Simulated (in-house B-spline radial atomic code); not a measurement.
**Ho: ionisation energy by several methods**

Wanted: one ionisation energy, Ho to configuration [Xe] 4f11 6s1, up the ladder of functionals.

The numbers are computed with in-house B-spline radial atomic code version 1 (scalar-relativistic (X2C), several functionals, spin-polarised; spherical all-electron atom at the radial basis limit), except any that are marked as measured or tabulated.

### Step 1. Starting point

- element: holmium (Z = 67)
- charge: 0
- electrons: 67
- configuration: [Xe] 4f11 6s2
- nucleus: Fermi, rms radius 5.202 fm

The outer shells:

[Xe] 4f11 6s2
```
[Xe] core
4f [↑↓][↑↓][↑↓][↑↓][↑ ][↑ ][↑ ]
6s [↑↓]
```

Where spins are not typed, each open shell is filled with up spins first.

### Step 2. PBEsol, a GGA

Settings of the run:

```ini
Z = 67
electrons = 67.0
configuration = [Xe] 4f11 6s2
hamiltonian = x2c
method = pbesol
spin_polarised = True
nucleus = fermi
rms_radius = 5.2022
mass_number = 165
atomic_mass = 164.930329116
speed_of_light = 137.035999084
```

### Step 3. M06-L, a meta-GGA

Settings: those of step 2 with these lines changed.

```diff
@@ -4,3 +4,3 @@
 hamiltonian = x2c
-method = pbesol
+method = m06l
 spin_polarised = True
```

### Step 4. LDA (VWN5)

Settings: those of step 3 with these lines changed.

```diff
@@ -4,3 +4,3 @@
 hamiltonian = x2c
-method = m06l
+method = lda,vwn
 spin_polarised = True
```

### Step 5. RPBE, a GGA

Settings: those of step 4 with these lines changed.

```diff
@@ -4,3 +4,3 @@
 hamiltonian = x2c
-method = lda,vwn
+method = rpbe,pbe
 spin_polarised = True
```

### Step 6. r2SCAN, a meta-GGA

Settings: those of step 5 with these lines changed.

```diff
@@ -4,3 +4,3 @@
 hamiltonian = x2c
-method = rpbe,pbe
+method = r2scan
 spin_polarised = True
```

### Step 7. LDA (PW92)

Settings: those of step 6 with these lines changed.

```diff
@@ -4,3 +4,3 @@
 hamiltonian = x2c
-method = r2scan
+method = lda,pw
 spin_polarised = True
```

**Question.** The tabulated ionisation energy is 6.0215 ± 0.0006 eV (measured; NIST Atomic Spectra Database). What does each method give, and which comes nearest?

**Answer**, as computed:

| method | rung | total energy (hartree) | ΔSCF (eV) | −ε highest (eV) | ΔSCF less tabulated (eV) |
| --- | --- | --- | --- | --- | --- |
| LDA (VWN5) | LDA | -12607.2298 | 6.265 | 2.216 (4f down) | +0.244 |
| LDA (PW92) | LDA | -12607.2018 | 6.272 | 2.211 (4f down) | +0.251 |
| PBEsol | GGA | -12611.5786 | 6.027 | 2.002 (4f down) | +0.005 |
| RPBE | GGA | -12616.4353 | 6.001 | 1.917 (4f down) | -0.021 |
| M06-L | meta-GGA | -12615.7038 | 6.149 | 1.203 (4f down) | +0.127 |
| r2SCAN | meta-GGA | -12616.0466 | 5.810 | 1.449 (4f down) | -0.211 |

What this shows: Against the tabulated ionisation energy, 6.0215 ± 0.0006 eV (measured; NIST Atomic Spectra Database), the best here is PBEsol (+0.005 eV) and the worst LDA (PW92) (+0.251 eV, or 4.2 %). Mean absolute error by rung (exchange-only levels left out): LDA 0.25 eV, GGA 0.01 eV, meta-GGA 0.17 eV. Relativistic terms that these runs lack can be as large as the gaps between close methods, so the nearest may be so by luck. Spin-orbit coupling is left out. Open shells are averaged (over orientations, and over spins where the run is restricted), while tables refer to the lowest levels. ΔSCF removes a 6s electron, which is never the highest level here, so the two columns refer to different electrons.

Members of this set that are not shown: 12 used exact exchange with fractional occupations of an open shell, which is unsound here.

**Sources of the measured values.**

NIST Atomic Spectra Database reports: ionisation energy of Ho 6.0215 eV.

Time and hardware: 6 timed runs behind this took 0.64 to 2 s of wall time each (median 0.85 s), on one thread (processor not recorded).
